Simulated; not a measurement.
# ZnSeO3: a closer look at a trial structure

This session takes a relaxed cell of ZnSeO3 and sets out to compute bands, density of states and charges, tighten the relaxation and test it by its phonons.

Computed with an electronic-structure code (DFT PBE, scalar-relativistic, plane waves, PAW, unless a step's input says otherwise).

## (1) The starting structure

Symmetry: Cm, No. 8, monoclinic system. Conventional cell: a = 5.951 Å, b = 5.474 Å, c = 4.934 Å, α = 90.00°, β = 103.85°, γ = 90.00°. Zn (site symmetry m) has 5 O at 1.95 to 2.23 Å in its first shell of neighbours. Around Se (site symmetry m) lie 3 O at 1.72 to 1.75 Å. Around O (site symmetry 1) lie 1 Se at 1.75 Å and 2 Zn at 2.04 to 2.23 Å. O (site symmetry m) is surrounded by 1 Se at 1.72 Å and 1 Zn at 1.95 Å.

Coordinates:

```cif
data_structure
_symmetry_space_group_name_H-M 'P 1'
_symmetry_Int_Tables_number 1
_cell_length_a 4.0426
_cell_length_b 4.0426
_cell_length_c 4.9342
_cell_angle_alpha 100.151
_cell_angle_beta 100.151
_cell_angle_gamma 85.216
_cell_volume 78.02
loop_
_atom_site_label
_atom_site_type_symbol
_atom_site_fract_x
_atom_site_fract_y
_atom_site_fract_z
_atom_site_occupancy
Zn1 Zn 0.63014 0.63014 0.75748 1
Se1 Se 0.94976 0.94976 0.39905 1
O1 O 0.66534 0.12256 0.62149 1
O2 O 0.68483 0.68483 0.16420 1
O3 O 0.12256 0.66534 0.62149 1
```

The cell was relaxed beforehand at this level, from a database cell with other species swapped in; it is a trial structure. At a tolerance of 0.02 Å it has space group Cm (No. 8); it has 15.60 Å³/atom, an uncorrected energy of -1.04 eV/atom over the elements.

## (2) Electronic structure at the relaxed geometry

Contents of input.yaml:

```yaml
crystal:
  lattice:
    - [2.9752767199, -2.7367912443, 0.0263990928]
    - [2.9752767199, 2.7367912443, 0.0263990928]
    - [-1.2240237603, 0.0, 4.7799499176]
  atoms:
    - { symbol: Zn, position: [0.6301406783, 0.6301406783, 0.7574833183] }
    - { symbol: Se, position: [0.949756796, 0.949756796, 0.3990496597] }
    - { symbol: O, position: [0.6653430193, 0.1225602423, 0.6214887616] }
    - { symbol: O, position: [0.6848294141, 0.6848294141, 0.1641985688] }
    - { symbol: O, position: [0.1225602423, 0.6653430193, 0.6214887616] }
basis:
  ecutwfc: 420
kpoints:
  mp_grid: { grid: [6, 6, 6] }
  band_path:
    path:
      - [[0.0, 0.0, 0.0], [-0.47437839, 0.47437839, 0.0]]
      - [[-0.52562161, -0.47437839, 0.0], [-0.5, -0.5, 0.0], [0.0, 0.0, 0.0], [-0.5, -0.5, 0.5], [-0.59042279, -0.40957721, 0.5]]
      - [[-0.40957721, 0.40957721, 0.5], [0.0, 0.0, 0.5], [0.0, 0.0, 0.0]]
      - [[-0.5, 0.0, 0.5], [0.0, 0.0, 0.0], [-0.5, 0.0, 0.0]]
    npoints: 14
hamiltonian:
  xc: pbe
scf:
  occupations: { method: gaussian, width: 0.02 }
  n_extra_bands: 12
output:
  forces: true
  stress: true
  eigenvalues: true
  populations: true
  dos: { projected: true, de: 0.02, nscf_kmesh: { grid: [9, 9, 9] } }
  bader: true
  write_density: true
  write_potential: true
  elf: true
  volumetric_format: npy
```

Launch:

```bash
dft run input.yaml --threads 1 --pin off --max-ram 2560MiB --backend cpu --events-out ev --progress --plain --runs-dir out
```

Standard output:

```text
Warning: RAYON_NUM_THREADS=1 ignored (pool sized by the plan → 1); use --threads N
scf.n_extra_bands = 12 over 23 filled bands (N_el = 46.0): the run solves 35 bands
Engine: dft, x86_64-unknown-linux-gnu
Pseudopotentials: kind: paw
Pseudopotential: Zn, paw, valence charge 12, recommended cutoff 420 eV (normal), Zn.paw
Pseudopotential: Se, paw, valence charge 16, recommended cutoff 420 eV (normal), Se.paw
Pseudopotential: O, paw, valence charge 6, recommended cutoff 420 eV (normal), O.paw
Functional definition: PBE
  parameter kappa = 0.804
  parameter beta = 0.06672455060314922
  exchange = pbe_x(kappa = kappa, mu = beta*pi^2/3)
  correlation = pbe_c(beta = beta)
Crystal: 5 atoms, lattice volume = 78.020 Å³
Basis set: ecut = 420 eV, 1529 PW (Γ), exchange–correlation on 60×60×72 points (8 copies of the dense FFT grid, shifted against one another)
Bands: 35, of which v1, the nominal top of the filled ones, is band 23 counted from 1 (22 counted from 0)
Symmetry: 2 space group operations
Space group: Cm (ITA 8), of the structure as read, at distance tolerance 4.3e-5 Å
k-points: 68 of 216 (time reversal used)
Non-local potential: Zn, projectors of the file, l = 0: 2, l = 1: 2, l = 2: 3, l = 3: 1
Non-local potential: Se, projectors of the file, l = 0: 2, l = 1: 2, l = 2: 3, l = 3: 1
Non-local potential: O, projectors of the file, l = 0: 2, l = 1: 2, l = 2: 1
PAW form: soft (Blöchl's): semilocal exchange-correlation on the pseudo side does not see the compensation charge
PAW one-centre angular grid: Zn, 590 points (default); XC on 64 Gauss nodes
PAW one-centre angular grid: Se, 590 points (default); XC on 64 Gauss nodes
PAW one-centre angular grid: O, 110 points (default); XC on 64 Gauss nodes
Initial density: superposition of atomic densities (neutral atoms: chi_scale 0, normalization atom), corrected by the library's trained network
Initial wavefunctions: pseudopotential atomic-orbital guess
Functional: x = pbe(κ = 0.804, μ = 0.2195149727645171), c = pbe(β = 0.06672455060314922)
SCF iter   1: F=—  HF=-10488.218539 eV  |F-HF|=—  |Δ(HF+E_count)|=         —  Δρ=2.68e-3  dr2=4.48e-3  ethr=1.77e-3  ⟨swp⟩=5.9  Hψ=11355  notcnv=0  defer=35
preconditioner: auto → Resta (q_TF=auto, 2.498 Å⁻¹)  ε∞=3.4  [insulator: Δε(μ)=3.625 eV  Ē_g=16.368 eV  σ=0.020 eV  W_gap=1.00  n_scr=20 (ndim 8)  ℏωp=25.2 eV  f_vac=0.211  D(μ)=0.00/eV (n_scr^D=0)  ε∞_Penn≈3.4]
SCF iter   2: F=—  HF=-10488.219400 eV  |F-HF|=—  |Δ(HF+E_count)|=   8.61e-4  Δρ=1.59e-3  dr2=1.02e-3  ethr=9.74e-6  ⟨swp⟩=3.0  Hψ=4841  notcnv=0  defer=461
SCF iter   3: F=—  HF=-10488.219724 eV  |F-HF|=—  |Δ(HF+E_count)|=   3.24e-4  Δρ=7.36e-4  dr2=3.24e-4  ethr=2.22e-6  ⟨swp⟩=2.2  Hψ=3207  notcnv=0  defer=461
SCF iter   4: F=—  HF=-10488.219948 eV  |F-HF|=—  |Δ(HF+E_count)|=   2.24e-4  Δρ=1.65e-4  dr2=1.85e-5  ethr=7.04e-7  ⟨swp⟩=2.0  Hψ=3256  notcnv=0  defer=461
SCF iter   5: F=—  HF=-10488.219913 eV  |F-HF|=—  |Δ(HF+E_count)|=   3.46e-5  Δρ=7.95e-5  dr2=5.70e-6  ethr=4.02e-8  ⟨swp⟩=2.0  Hψ=3435  notcnv=0  defer=461
SCF iter   6: F=—  HF=-10488.219919 eV  |F-HF|=—  |Δ(HF+E_count)|=   6.16e-6  Δρ=4.66e-5  dr2=1.31e-6  ethr=1.24e-8  ⟨swp⟩=2.0  Hψ=2920  notcnv=0  defer=461
SCF iter   7: F=—  HF=-10488.219920 eV  |F-HF|=—  |Δ(HF+E_count)|=   2.96e-7  Δρ=1.60e-5  dr2=1.88e-7  ethr=2.84e-9  ⟨swp⟩=2.0  Hψ=2862  notcnv=0  defer=461
SCF iter   8: F=-10488.219920 eV  HF=-10488.219920 eV  |F-HF|=2.89e-10  |Δ(HF+E_count)|=   1.27e-7  Δρ=8.35e-6  dr2=4.11e-8  ethr=2.17e-10  ⟨swp⟩=13.6  Hψ=18076  notcnv=0
SCF 1 converged in 8 iterations: F = -10488.219920 eV  dr2 = 4.11e-8
NSCF: frozen V_eff on 130 k-points
NSCF: frozen V_eff on 205 k-points
SCF converged after 8 iterations
Free energy (F): -10488.219920 eV
Harris-Foulkes:  -10488.219920 eV  (|F-HF|=2.89e-10)
Internal energy: -10488.219920 eV  (E = F + TS)
E sigma→0 (E₀):  -10488.219920 eV
Fermi energy:    5.832465 eV
--- Per-component energies (eV) ---
  E_band       = -524.406294
  E_kinetic    = 769.902634
  E_local      = -6332.853255  (includes V_loc(G=0)·N_el)
  E_nonlocal   = 177.032455
  E_hartree    = 2796.438190
  E_xc         = -458.542486
  E_vxc        = -427.225767  (∫ρ·V_xc dr)
  E_paw        = -4224.245534  (= ΣΔE_a)
  E_vpaw       = -304.137296  (= ΣTr[D̂ρ^β])
  E_aug_tail   = 0.006219  (compensation charges beyond the density's cutoff)
  E_ewald      = -3215.958144
  E_smearing   = -0.000000  (= −TS)
  E_closure    = -0.000000  (closes the sum)
  Σ components = -10488.219920   (vs F -10488.219920, Δ=0.00e0)
--- Forces (eV/Å), atoms counted from 1 ---
  atom   1  Zn    -0.00138614     0.00000000    -0.00546758
  atom   2  Se     0.00145917     0.00000000     0.00379787
  atom   3  O      0.00101421     0.00469826     0.00016902
  atom   4  O     -0.00209582     0.00000000     0.00125931
  atom   5  O      0.00101421    -0.00469826     0.00016902
  max |Σ_I F_I| component: 7.24e-5 eV/Å
--- Stress (GPa, compression-positive) ---
       -0.002938       0.000000       0.002824
        0.000000      -0.029904       0.000000
        0.002825       0.000000      -0.010462
  P = ⅓ Tr σ = -0.0144 GPa (-0.144 kbar)
--- Band table (eV; the first three rows and the last of 68) ---
  k-point 0: bands = ["-44.8642", "-44.8631", "-44.7609", "-44.7565", "-44.7077", "-16.1694", "-13.3518", "-13.0178", "-6.4164", "-1.7005", "-1.4520", "-1.1824", "-0.6285", "-0.2309", "-0.0302", "0.4578", "0.7673", "1.1453", "1.1512", "3.0787", "3.3158", "3.5157", "3.6773", "7.6552", "8.4017", "8.5735", "10.6139", "12.5820", "15.5649", "15.8537", "17.2234", "17.2833", "18.0633", "18.8585", "19.2174"]
  k-point 1: bands = ["-44.8642", "-44.8631", "-44.7609", "-44.7565", "-44.7077", "-16.1486", "-13.3965", "-13.0173", "-6.3586", "-1.6684", "-1.4560", "-1.2306", "-0.6549", "-0.3048", "-0.1163", "0.5015", "0.7205", "1.2943", "1.3727", "2.9395", "3.1888", "3.3675", "3.6910", "7.7897", "8.5489", "8.6575", "10.7729", "12.6933", "15.5736", "15.8683", "16.6934", "17.3195", "18.2870", "18.6979", "18.9501"]
  k-point 2: bands = ["-44.8642", "-44.8631", "-44.7609", "-44.7565", "-44.7077", "-16.1053", "-13.4866", "-13.0162", "-6.2412", "-1.6007", "-1.4631", "-1.3316", "-0.7073", "-0.4845", "-0.1785", "0.5989", "0.6720", "1.5933", "1.7941", "2.5983", "2.9060", "3.1093", "3.7015", "7.8655", "8.8338", "9.0805", "11.1296", "12.7050", "15.8408", "15.8652", "16.0263", "17.4777", "17.7498", "18.3793", "18.8807"]
  k-point 67: bands = ["-44.8642", "-44.8631", "-44.7605", "-44.7565", "-44.7077", "-15.8058", "-13.2997", "-13.2996", "-6.7977", "-2.4717", "-1.7726", "-1.2761", "-0.6915", "-0.6281", "-0.2869", "-0.1361", "0.2930", "1.7259", "2.6599", "2.9974", "3.2829", "3.8070", "3.9758", "9.0110", "9.0617", "10.4208", "12.2035", "12.6497", "13.6820", "13.7603", "15.8352", "17.5614", "17.7116", "18.3373", "19.1692"]
--- Löwdin populations: 5 sites ---
  site symbol       q [e]
     0     Zn     10.5375
     1     Se     14.4251
     2      O      6.8927
     3      O      6.8849
     4      O      6.8927
  spilling = 0.007982 (of n_electrons = 46.000000)
--- Bader charges: 5 sites ---
  site symbol  charge [e]  shift [e]
     0     Zn      1.3311     0.0076
     1     Se      1.9777     0.0136
     2      O     -1.1027     0.0065
     3      O     -1.1034     0.0083
     4      O     -1.1027     0.0065
  estimated error of the sums over rays = 3.3e-4 e
```

It took 4.1 min on 1 thread of Intel Xeon at 2.50GHz (Skylake/Cascade Lake), shared host; peak memory 0.6 GiB.

By site:

```
atom  Löwdin electrons  Bader charge (e)  Bader volume (Å³)
 Zn1             10.54             +1.33               11.1
 Se2             14.43             +1.98               16.5
  O3              6.89             -1.10               14.9
  O4              6.88             -1.10               17.7
  O5              6.89             -1.10               14.9
```

The Löwdin counts miss 0.37 of the 46 electrons, which the atomic orbitals do not span, so they are no charges.

From bands.tsv, the levels nearest the gap at the path's corners, in eV from the valence-band top:

```tsv
point	band 20	band 21	band 22	band 23	band 24	band 25	band 26	band 27
Γ	-0.93	-0.69	-0.49	-0.33	3.65	4.39	4.56	6.60
C	-1.65	-0.51	-0.45	-0.01	5.09	6.20	6.77	7.80
C2	-1.65	-0.51	-0.45	-0.01	5.09	6.20	6.77	7.80
Y2	-1.65	-0.51	-0.44	0.00	5.11	6.20	6.76	7.82
Γ	-0.93	-0.69	-0.49	-0.33	3.65	4.39	4.56	6.60
M2	-1.01	-0.73	-0.20	-0.03	5.00	5.05	6.41	8.19
D	-1.10	-0.75	-0.27	-0.25	4.91	5.37	6.27	8.09
D2	-1.10	-0.75	-0.27	-0.25	4.91	5.37	6.27	8.09
A	-1.61	-1.29	-1.06	-0.31	3.85	4.92	5.43	7.33
Γ	-0.93	-0.69	-0.49	-0.33	3.65	4.39	4.56	6.60
L2	-1.77	-1.10	-0.73	-0.33	4.88	5.59	6.44	7.22
Γ	-0.93	-0.69	-0.49	-0.33	3.65	4.39	4.56	6.60
V2	-1.69	-1.29	-0.54	-0.38	4.33	5.73	6.42	7.21
```

Highest filled and lowest empty level along the path:

```
distance (1/Å)  highest filled (eV)  lowest empty (eV)
          0.00                -0.33               3.65
          0.31                -0.34               4.04
          0.62                -0.26               4.44
          0.93                -0.10               4.94
          1.09                -0.01               5.09
          1.11                 0.00               5.10
          1.13                 0.00               5.11
          1.14                 0.00               5.11
          1.38                -0.06               5.09
          1.69                -0.21               4.77
          2.00                -0.31               3.92
          2.32                -0.33               3.68
          2.64                -0.28               4.21
          2.96                -0.19               4.66
          3.28                -0.05               4.98
          3.41                -0.05               5.00
          3.47                -0.10               4.98
          3.53                -0.18               4.95
          3.57                -0.25               4.91
          3.84                -0.42               4.66
          4.11                -0.49               4.34
          4.38                -0.35               3.93
          4.60                -0.31               3.85
          4.79                -0.31               3.85
          4.98                -0.32               3.75
          5.17                -0.33               3.65
          5.37                -0.33               4.82
          5.64                -0.33               4.43
          5.91                -0.33               3.83
          6.16                -0.33               3.67
          6.39                -0.33               4.00
          6.62                -0.36               4.23
          6.84                -0.38               4.32
```

States per cell in windows of 1 eV, from dos.tsv and pdos.tsv (zero at the valence-band top):

| from | to | total | Zn 4s | Zn 3d | Se 4p | O 2p |
| --- | --- | --- | --- | --- | --- | --- |
| -6 | -5 | 5.36 | 0.12 | 1.52 | 0.93 | 2.57 |
| -5 | -4 | 6.49 | 0.04 | 5.22 | 0.16 | 0.97 |
| -4 | -3 | 3.74 | 0.04 | 2.06 | 0.35 | 1.07 |
| -3 | -2 | 2.75 | 0.10 | 0.36 | 0.18 | 1.96 |
| -2 | -1 | 3.88 | 0.03 | 0.37 | 0.11 | 3.23 |
| -1 | 0 | 5.14 | 0.02 | 0.32 | 0.20 | 4.39 |
| 0 | 1 | 0.00 | 0.00 | 0.00 | 0.00 | 0.00 |
| 1 | 2 | 0.00 | 0.00 | 0.00 | 0.00 | 0.00 |
| 2 | 3 | 0.00 | 0.00 | 0.00 | 0.00 | 0.00 |
| 3 | 4 | 0.11 | 0.03 | 0.00 | 0.03 | 0.02 |
| 4 | 5 | 2.25 | 0.21 | 0.00 | 1.10 | 0.61 |
| 5 | 6 | 2.33 | 0.28 | 0.00 | 1.05 | 0.64 |
| 6 | 7 | 1.65 | 0.34 | 0.00 | 0.48 | 0.46 |
| 7 | 8 | 1.63 | 0.39 | 0.00 | 0.31 | 0.46 |
| 8 | 9 | 1.10 | 0.05 | 0.00 | 0.04 | 0.08 |

A further 19 or so states lie below the table's range.

The maps below are laid out on this run's own conventional cell (a, b, c = 5.951, 5.474, 4.934 Å).

Density in a lattice plane of the grid's cell (edges 5.95 and 4.93 Å, at 0.000 of the third edge), which holds Zn and Se and O.

Values in e/Å³, 10 rows by 12 columns:
```
 0.02  0.01  0.01  0.00  0.01  0.03  0.14  0.72  1.41  0.51  0.10  0.04
 0.05  0.03  0.01  0.01  0.02  0.07  0.51 11.22 21.02  1.30  0.15  0.08
 0.15  0.08  0.03  0.02  0.04  0.13  0.77 12.84  9.83  0.65  0.18  0.18
 0.49  0.27  0.09  0.04  0.06  0.11  0.32  0.84  0.55  0.21  0.26  0.45
 5.26  0.90  0.19  0.05  0.05  0.06  0.08  0.10  0.09  0.16  0.48  3.44
19.06  1.27  0.20  0.04  0.02  0.02  0.03  0.07  0.16  0.36  1.51 28.74
 2.78  0.55  0.10  0.02  0.01  0.01  0.05  0.30  1.24  1.55  1.58  6.79
 0.38  0.14  0.03  0.01  0.00  0.02  0.12  1.49  6.76  4.22  0.95  0.57
 0.06  0.03  0.01  0.00  0.00  0.02  0.17  1.74  5.41  2.50  0.36  0.12
 0.02  0.01  0.00  0.00  0.00  0.02  0.11  0.53  0.90  0.45  0.12  0.03
```
Columns run along the first of these edges and rows up along the second, over one cell in 12 and 10 even steps from the bottom left corner. Atoms in the plane (fractional): Zn at (0.63, 0.76), Se at (0.95, 0.40), O at (0.68, 0.16).

ELF in the same plane.

Values, 10 rows by 12 columns:
```
0.01 0.01 0.00 0.00 0.00 0.03 0.10 0.13 0.09 0.14 0.09 0.03
0.04 0.03 0.01 0.00 0.01 0.06 0.16 0.01 0.00 0.10 0.09 0.05
0.09 0.10 0.03 0.01 0.02 0.07 0.13 0.00 0.00 0.12 0.08 0.07
0.38 0.44 0.21 0.02 0.03 0.06 0.13 0.14 0.15 0.09 0.12 0.25
0.54 0.84 0.64 0.04 0.02 0.04 0.07 0.08 0.05 0.10 0.34 0.47
0.55 0.93 0.84 0.06 0.01 0.02 0.02 0.08 0.21 0.30 0.52 0.19
0.88 0.95 0.80 0.05 0.00 0.01 0.16 0.68 0.80 0.72 0.67 0.55
0.84 0.87 0.39 0.01 0.00 0.07 0.58 0.86 0.55 0.59 0.58 0.57
0.29 0.20 0.02 0.00 0.00 0.10 0.54 0.79 0.62 0.76 0.42 0.18
0.01 0.00 0.00 0.00 0.00 0.03 0.20 0.52 0.64 0.46 0.17 0.03
```
Columns run along the first of these edges and rows up along the second, over one cell in 12 and 10 even steps from the bottom left corner. Atoms in the plane (fractional): Zn at (0.63, 0.76), Se at (0.95, 0.40), O at (0.68, 0.16).

Both are smooth fields of the valence electrons: close to the nuclei they are not physical.

Maxima of ELF outside the ion cores: 0.95 beside Se, off the lines to its neighbours, 1.0 Å from Se; 0.88 beside O, off the lines to its neighbours, 0.7 Å from O; 0.86 in the shell around O, 0.6 Å from O.

(Continued in part 2 of 3.)
